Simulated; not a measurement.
RuRh:

```
Rh Ru
1.0
     2.70942    0.00000    0.00000
    -1.35471    2.34642    0.00000
     0.00000    0.00000    4.29837
Rh Ru
1 1
Direct
  0.66667 0.33333 0.00000
  0.00000 0.00000 0.50000
```

The cell comes from a database or a generator and needn't be the stable form of this composition.

```yaml
Program: an electronic-structure code
Task: single point
Functional: PBEsol
Potentials_or_basis: all-electron LAPW, scalar-relativistic
Cutoff: 281 eV (chosen from the basis error)
Basis_error_allowed: 0.001 eV/atom
k_mesh: 11 × 11 × 6
Occupations: fermi-dirac, width 0.05 eV
Spin: no spin polarisation
```

On this cell: pressure -5.9 GPa; largest force under 0.003 eV/Å; band gap on the k mesh none (metal or under the smearing width).

The same run follows on a disturbed copy (atoms moved at random, drawn with an rms of 0.05 Å):

```
CELL_PARAMETERS angstrom
2.70942 0.00000 0.00000
-1.35471 2.34642 0.00000
0.00000 0.00000 4.29837
ATOMIC_POSITIONS crystal
Rh 0.64556 0.34911 0.99522
Ru 0.00491 0.99888 0.50033
```

**Question.** What does the disturbed cell give?

**Answer.** The energy (extrapolated to zero smearing) moves by +17.4 meV/atom; pressure -5.4 GPa; largest force 0.684 eV/Å; band gap on the k mesh none (metal or under the smearing width).

Forces in eV/Å, atoms in the order of the input:
```
Rh   0.590 -0.257  0.233
Ru  -0.590  0.257 -0.233
```

Stress tensor (GPa, compression positive):
```
-6.09  0.94  0.31
 0.94 -5.31 -0.12
 0.31 -0.12 -4.66
```

The runs don't all hold the same shells in valence.

Of two timed runs behind this (PBEsol single point; inputs of 2 atoms), the shorter took 39 s of wall time and the longer 3.7 min, on one thread of AMD EPYC 7R43 (Zen 3). Launch command: `dft run input.yaml --threads 1 --pin off --max-ram 3072MiB --backend cpu --events-out ev --progress --plain --runs-dir out`. The hosts were shared, so the times are rough. The program was a development build.
